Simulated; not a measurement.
**TaN: stress in a strained cell**

Aim: deform TaN (equal xy, yz and zx engineering shear strains of +2 %) and compute stress, forces and field gradients with LAPW, PAW and all-electron datasets made for the crystal.

Computed with an electronic-structure code (DFT PBEsol, scalar-relativistic, unless a step's input says otherwise).

## 1. The starting structure

Symmetry: P-62m, No. 189, hexagonal system. Conventional cell: a = 5.196 Å, b = 5.196 Å, c = 2.911 Å, α = 90.00°, β = 90.00°, γ = 120.00°. Ta (site symmetry -6) is surrounded by 6 N at 2.16 Å. Ta (site symmetry -62m) has 3 N at 2.04 Å as nearest neighbours. N (site symmetry m2m) has 5 Ta at 2.04 to 2.16 Å as nearest neighbours.

As a file:

```
CELL_PARAMETERS angstrom
5.19600 0.00000 0.00000
-2.59800 4.49987 0.00000
0.00000 0.00000 2.91100
ATOMIC_POSITIONS crystal
Ta 0.33333 0.66667 0.50000
Ta 0.66667 0.33333 0.50000
Ta 0.00000 0.00000 0.00000
N 0.39285 0.00000 0.00000
N 0.60715 0.60715 0.00000
N 0.00000 0.39285 0.00000
```

Atoms are numbered in the order of the input: Ta1, Ta2, Ta3, N4, N5, N6.

## 2. The deformed structure

Space group P-62m before, P1 after.

## 3. All-electron LAPW

input.yaml reads:

```yaml
crystal:
  lattice:
    - [5.1960008669, 0.0519600087, 0.0519600087]
    - [-2.5530017459, 4.4738887445, 0.0190186832]
    - [0.02911, 0.02911, 2.911]
  atoms:
    - { symbol: Ta, position: [0.3333333333, 0.6666666667, 0.5] }
    - { symbol: Ta, position: [0.6666666667, 0.3333333333, 0.5] }
    - { symbol: Ta, position: [0.0, 0.0, 0.0] }
    - { symbol: "N", position: [0.39285, 0.0, 0.0] }
    - { symbol: "N", position: [0.60715, 0.60715, 0.0] }
    - { symbol: "N", position: [0.0, 0.39285, 0.0] }
kpoints:
  mp_grid: { grid: [6, 6, 9] }
  band_path:
    path:
      - [0.0, 0.0, 0.0]
      - [0.0, -0.5, 0.0]
      - [0.0, 0.0, 0.5]
      - [0.0, 0.0, 0.0]
      - [-0.5, 0.0, 0.0]
      - [-0.5, 0.5, -0.5]
      - [0.0, 0.0, 0.0]
      - [-0.5, 0.0, -0.5]
      - [-0.5, 0.5, 0.0]
    npoints: 5
scf:
  occupations: { method: fermi_dirac, width: 0.01 }
hamiltonian:
  xc: pbesol
  pseudopotentials: { kind: all_electron, lapw: { basis_error: 0.001 } }
output:
  forces: true
  stress: true
  eigenvalues: true
```

Command:

```sh
dft run input.yaml --threads 2 --pin off --max-ram 8192MiB --backend cpu --events-out ev --progress --plain --runs-dir out
```

The program printed, cut to the lines that bear on the results:

```text
LAPW: plane waves up to 10.666 Å⁻¹, error target 1.0e-3 eV per atom; small_component_spin mean_spin; N in spheres of 0.844 Å, 7 of its electrons in bands, Dirac shells []; Ta in spheres of 1.180 Å, 45 of its electrons in bands, Dirac shells []
[...]
Pseudopotentials: kind: all_electron
Pseudopotential: Ta, LAPW, valence charge 45, Koelling and Harmon's equation, gaussian nucleus
Pseudopotential: N, LAPW, valence charge 7, Koelling and Harmon's equation, gaussian nucleus
Functional definition: PBEsol
[...]
Crystal: 6 atoms, lattice volume = 68.043 Å³
Basis set: ecut = 433.44747237712807 eV, 1363 PW (Γ), exchange–correlation at level 2
Bands: 94, of which v1, the nominal top of the filled ones, is band 78 counted from 1 (77 counted from 0)
Symmetry: 1 space group operations
Space group: P1 (ITA 1), of the structure as read, at distance tolerance 4.1e-5 Å
k-points: 164 of 324 (time reversal used)
[...]
SCF iter   1: F=—  HF=-1277797.716248 eV  |F-HF|=—  |Δ(HF+E_count)|=         —  Δρ=1.40e-1  dr2=1.59e1  ethr=1.02e-2  ⟨swp⟩=2.0  Hψ=94522  notcnv=0
[...]
the basis was enlarged: its passes take 1.5 MiB over the memory plan, 2 of 2 planned eigensolver slots
[...]
SCF iter  12: F=-1277791.941640 eV  HF=-1277791.941640 eV  |F-HF|=2.49e-8  |Δ(HF+E_count)|=   4.31e-8  Δρ=4.93e-6  dr2=2.57e-8  ethr=1.84e-10  ⟨swp⟩=2.0  Hψ=46092  notcnv=0
[...]
NSCF: frozen V_eff on 41 k-points
SCF converged after 12 iterations
Free energy (F): -1277791.941640 eV
[...]
E sigma→0 (E₀):  -1277791.941476 eV
Entropy (-TS):   -0.000329 eV (-0.055 meV/atom)
Fermi energy:    24.494388 eV
[...]
--- Forces (eV/Å), atoms counted from 1 ---
  atom   1  Ta    -0.08994752    -0.06648461     0.02862906
  atom   2  Ta     0.09146490    -0.07278225     0.01152996
  atom   3  Ta     0.01162621    -0.25524119    -0.00006265
  atom   4  N     -0.01133587     0.08868696     0.05186710
  atom   5  N      0.03632044     0.14922410    -0.10076831
  atom   6  N     -0.03812807     0.15659707     0.00880439
[...]
--- Stress (GPa, compression-positive) ---
       -2.873347      -3.729472      -3.740008
       -3.729472      -2.882728      -3.778792
       -3.740008      -3.778792      -4.547456
  P = ⅓ Tr σ = -3.4345 GPa (-34.345 kbar)
--- Band table (eV; the first three rows and the last of 164) ---
[...]
```

Wall time 5 min (2 threads of Intel Xeon 6975P-C (Granite Rapids), shared host); peak memory 2.4 GiB.

In short: pressure -3.43 GPa; no gap; largest force 0.256 eV/Å.

## 4. PAW on the default files

Changes to input.yaml since step 3:

```diff
@@ -14,14 +14,2 @@
   mp_grid: { grid: [6, 6, 9] }
-  band_path:
-    path:
-      - [0.0, 0.0, 0.0]
-      - [0.0, -0.5, 0.0]
-      - [0.0, 0.0, 0.5]
-      - [0.0, 0.0, 0.0]
-      - [-0.5, 0.0, 0.0]
-      - [-0.5, 0.5, -0.5]
-      - [0.0, 0.0, 0.0]
-      - [-0.5, 0.0, -0.5]
-      - [-0.5, 0.5, 0.0]
-    npoints: 5
 scf:
@@ -30,3 +18,3 @@
   xc: pbesol
-  pseudopotentials: { kind: all_electron, lapw: { basis_error: 0.001 } }
+  pseudopotentials: { kind: paw }
 output:
@@ -35 +23,2 @@
   eigenvalues: true
+  efg: { contact_densities: true }
```

Command:

```sh
dft run input.yaml --threads 2 --pin off --max-ram 8192MiB --backend cpu --events-out ev --progress --plain --runs-dir out
```

The program printed:

```text
Ta: output.efg is read without spin–orbit coupling, which moves field gradients at and beside such atoms by some per cent and up to a factor of two; PAW files take it under magnetization.noncollinear and magnetization.spin_orbit
Engine: dft
Pseudopotentials: kind: paw
Pseudopotential: Ta, paw, valence charge 13, recommended cutoff 420 eV (normal)
Pseudopotential: N, paw, valence charge 5, recommended cutoff 420 eV (normal)
Functional definition: PBEsol
  exchange = pbesol_x
  correlation = pbesol_c
Crystal: 6 atoms, lattice volume = 68.043 Å³
Basis set: ecut = 420 eV, 1311 PW (Γ), exchange–correlation on 72×72×40 points (8 copies of the dense FFT grid, shifted against one another)
Bands: 33, of which v1, the nominal top of the filled ones, is band 27 counted from 1 (26 counted from 0)
Symmetry: 1 space group operations
Space group: P1 (ITA 1), of the structure as read, at distance tolerance 4.1e-5 Å
k-points: 164 of 324 (time reversal used)
Non-local potential: Ta, projectors of the file, l = 0: 3, l = 1: 2, l = 2: 2, l = 3: 1
Non-local potential: N, projectors of the file, l = 0: 2, l = 1: 2, l = 2: 1
PAW form: soft (Blöchl's): semilocal exchange-correlation on the pseudo side does not see the compensation charge
PAW frozen core: Ta, regenerated for the run's functional, and the local potential with it (the file was generated under x = pbe(κ = 0.804, μ = 0.2195149727645171), c = pbe(β = 0.06672455060314922))
PAW frozen core: N, regenerated for the run's functional, and the local potential with it (the file was generated under x = pbe(κ = 0.804, μ = 0.2195149727645171), c = pbe(β = 0.06672455060314922))
PAW one-centre angular grid: Ta, 590 points (default); XC on 64 Gauss nodes
PAW one-centre angular grid: N, 110 points (default); XC on 64 Gauss nodes
Initial density: superposition of atomic densities (neutral atoms: chi_scale 0, normalization atom), corrected by the library's trained network
Initial wavefunctions: pseudopotential atomic-orbital guess
Functional: x = pbesol(κ = 0.804, μ = 0.12345679012345678), c = pbesol(β = 0.046)
SCF iter   1: F=—  HF=-30562.937708 eV  |F-HF|=—  |Δ(HF+E_count)|=         —  Δρ=1.19e-2  dr2=8.79e-2  ethr=1.77e-3  ⟨swp⟩=6.2  Hψ=22714  notcnv=0
preconditioner: auto → Kerker (q_TF=auto, 2.625 Å⁻¹)  [metal: Δε(μ)=0.012 eV  Ē_g=9.471 eV  σ=0.010 eV  W_gap=0.28  n_scr=26 (ndim 8)  ℏωp=24.7 eV  f_vac=0.000  D(μ)=1.02/eV (n_scr^D=6)]
SCF iter   2: F=—  HF=-30562.921719 eV  |F-HF|=—  |Δ(HF+E_count)|=   1.60e-2  Δρ=4.82e-3  dr2=1.27e-2  ethr=1.63e-4  ⟨swp⟩=2.1  Hψ=8626  notcnv=0  defer=242
preconditioner: auto → Resta (q_TF=auto, 2.625 Å⁻¹)  ε∞=7.7  [insulator: Δε(μ)=0.027 eV  Ē_g=9.519 eV  σ=0.010 eV  W_gap=0.57  n_scr=26 (ndim 8)  ℏωp=24.7 eV  f_vac=0.000  D(μ)=1.06/eV (n_scr^D=6)  ε∞_Penn≈7.7]
SCF iter   3: F=—  HF=-30562.919786 eV  |F-HF|=—  |Δ(HF+E_count)|=   1.93e-3  Δρ=2.10e-3  dr2=2.62e-3  ethr=2.35e-5  ⟨swp⟩=2.6  Hψ=7465  notcnv=0  defer=92
automatic band count: iteration 3 solves 32 bands in place of 33: the levels show a gap, and the empty bands left out lie too high to hold charge; the band table lists the bands solved (type scf.n_extra_bands for more)
SCF iter   4: F=—  HF=-30562.919254 eV  |F-HF|=—  |Δ(HF+E_count)|=   5.32e-4  Δρ=4.21e-4  dr2=1.37e-4  ethr=4.86e-6  ⟨swp⟩=2.0  Hψ=8276  notcnv=0  defer=92
SCF iter   5: F=—  HF=-30562.919231 eV  |F-HF|=—  |Δ(HF+E_count)|=   2.30e-5  Δρ=1.40e-4  dr2=1.09e-5  ethr=2.54e-7  ⟨swp⟩=2.0  Hψ=6909  notcnv=0  defer=92
SCF iter   6: F=—  HF=-30562.919278 eV  |F-HF|=—  |Δ(HF+E_count)|=   4.71e-5  Δρ=2.16e-5  dr2=1.96e-7  ethr=2.02e-8  ⟨swp⟩=2.4  Hψ=7808  notcnv=0  defer=92
SCF iter   7: F=-30562.919278 eV  HF=-30562.919278 eV  |F-HF|=4.30e-8  |Δ(HF+E_count)|=   2.58e-8  Δρ=8.38e-6  dr2=5.02e-8  ethr=1.85e-10  ⟨swp⟩=8.4  Hψ=20117  notcnv=0
SCF 1 converged in 7 iterations: F = -30562.919278 eV  dr2 = 5.02e-8
SCF converged after 7 iterations
Free energy (F): -30562.919278 eV
Harris-Foulkes:  -30562.919278 eV  (|F-HF|=4.30e-8)
Internal energy: -30562.918949 eV  (E = F + TS)
E sigma→0 (E₀):  -30562.919114 eV
Entropy (-TS):   -0.000329 eV (-0.055 meV/atom)
Fermi energy:    19.543718 eV
--- Per-component energies (eV) ---
  E_band       = -224.841640
  E_kinetic    = 1496.355363
  E_local      = -2036.075536  (includes V_loc(G=0)·N_el)
  E_nonlocal   = 188.536836
  E_hartree    = 687.475742
  E_xc         = -832.573955
  E_vxc        = -843.516574  (∫ρ·V_xc dr)
  E_paw        = -25186.335262  (= ΣΔE_a)
  E_vpaw       = -405.093866  (= ΣTr[D̂ρ^β])
  E_aug_tail   = 0.000767  (compensation charges beyond the density's cutoff)
  E_ewald      = -4881.028139
  E_core_change = 0.725236  (= ΣΔE_core)
  E_smearing   = -0.000329  (= −TS)
  E_closure    = 0.000000  (closes the sum)
  Σ components = -30562.919278   (vs F -30562.919278, Δ=0.00e0)
--- Forces (eV/Å), atoms counted from 1 ---
  atom   1  Ta    -0.08969080    -0.06747369     0.02896448
  atom   2  Ta     0.09126627    -0.07375573     0.01164000
  atom   3  Ta     0.01164003    -0.25940422    -0.00011380
  atom   4  N      0.00252365     0.09005767     0.05312930
  atom   5  N      0.02991022     0.13949681    -0.10282515
  atom   6  N     -0.04564733     0.17100419     0.00919798
  max |Σ_I F_I| component: 7.50e-5 eV/Å
--- Stress (GPa, compression-positive) ---
       -2.839013      -3.747559      -3.766997
       -3.747559      -2.847875      -3.805637
       -3.766997      -3.805637      -4.568572
  P = ⅓ Tr σ = -3.4185 GPa (-34.185 kbar)
--- PAW observables at the nuclei: V_zz in 10²¹ V/m², potentials from the cell's mean, atoms counted from 1 ---
  atom   1  Ta V_zz =   -21.301296   η = 0.2900   by run symmetry: allowed
            electrostatic potential = -14499.358542 V   contact ρ = 8144131.168938 e/Å³
  atom   2  Ta V_zz =   -21.304254   η = 0.2891   by run symmetry: allowed
            electrostatic potential = -14499.358526 V   contact ρ = 8144131.170773 e/Å³
  atom   3  Ta V_zz =   +14.129947   η = 0.1793   by run symmetry: allowed
            electrostatic potential = -14499.934403 V   contact ρ = 8144191.524063 e/Å³
  atom   4  N  V_zz =    -1.448158   η = 0.5346   by run symmetry: allowed
            electrostatic potential = -528.175880 V   contact ρ = 1403.921201 e/Å³
  atom   5  N  V_zz =    -1.291419   η = 0.5149   by run symmetry: allowed
            electrostatic potential = -528.188048 V   contact ρ = 1403.901466 e/Å³
  atom   6  N  V_zz =    -1.595226   η = 0.5635   by run symmetry: allowed
            electrostatic potential = -528.164472 V   contact ρ = 1403.942269 e/Å³
--- Band table (eV; the first three rows and the last of 164) ---
  k-point 0: bands = ["-49.7281", "-49.6826", "-49.0979", "-16.5612", "-16.5523", "-16.2086", "-16.1989", "-16.0306", "-15.9215", "-15.7735", "-15.7690", "-15.1349", "1.2703", "3.9906", "4.0397", "10.1640", "12.9450", "13.0337", "13.0850", "13.7838", "13.8256", "14.4526", "14.6351", "15.3310", "16.2342", "17.6524", "18.6516", "18.6542", "20.1114", "20.1519", "21.4003", "21.4645"]
  k-point 1: bands = ["-49.7228", "-49.6774", "-49.0934", "-16.5438", "-16.5351", "-16.1912", "-16.1799", "-16.1372", "-16.0168", "-15.7721", "-15.7685", "-15.2166", "1.5043", "3.9262", "3.9720", "10.5743", "12.7262", "12.8091", "13.2719", "13.6781", "13.7458", "14.4096", "14.5520", "14.6735", "16.6995", "18.1566", "18.1652", "18.2367", "20.7268", "20.7740", "21.4710", "21.5293"]
  k-point 2: bands = ["-49.7093", "-49.6645", "-49.0818", "-16.4994", "-16.4913", "-16.4006", "-16.2522", "-16.1431", "-16.1289", "-15.7704", "-15.7692", "-15.4186", "2.1239", "3.7563", "3.7935", "11.6674", "12.2175", "12.2954", "12.8585", "13.4926", "13.5066", "14.2337", "14.2980", "14.4070", "17.6763", "17.7012", "17.9968", "19.5285", "20.9618", "21.0562", "21.6153", "21.6909"]
  k-point 163: bands = ["-49.6676", "-49.6564", "-49.0601", "-16.8235", "-16.7435", "-16.4406", "-16.3486", "-16.1068", "-16.0047", "-15.7895", "-15.7629", "-15.7445", "3.1680", "3.5257", "3.8547", "11.0013", "11.4842", "11.9830", "12.1940", "12.6317", "13.3519", "14.0934", "14.7090", "15.4406", "16.4624", "17.6685", "18.6265", "20.0322", "20.8788", "22.6658", "22.7699", "22.9914"]
```

It took 8.4 s on 2 threads of Intel Xeon 6975P-C (Granite Rapids), shared host; peak memory 0.55 GiB.

This run gives: pressure -3.42 GPa; no gap; largest force 0.260 eV/Å; Vzz Ta1 -21.30 (η = 0.29), Ta2 -21.30 (η = 0.29), Ta3 14.13 (η = 0.18), N4 -1.45 (η = 0.53) (10²¹ V/m²).

(Continued in part 2 of 2.)
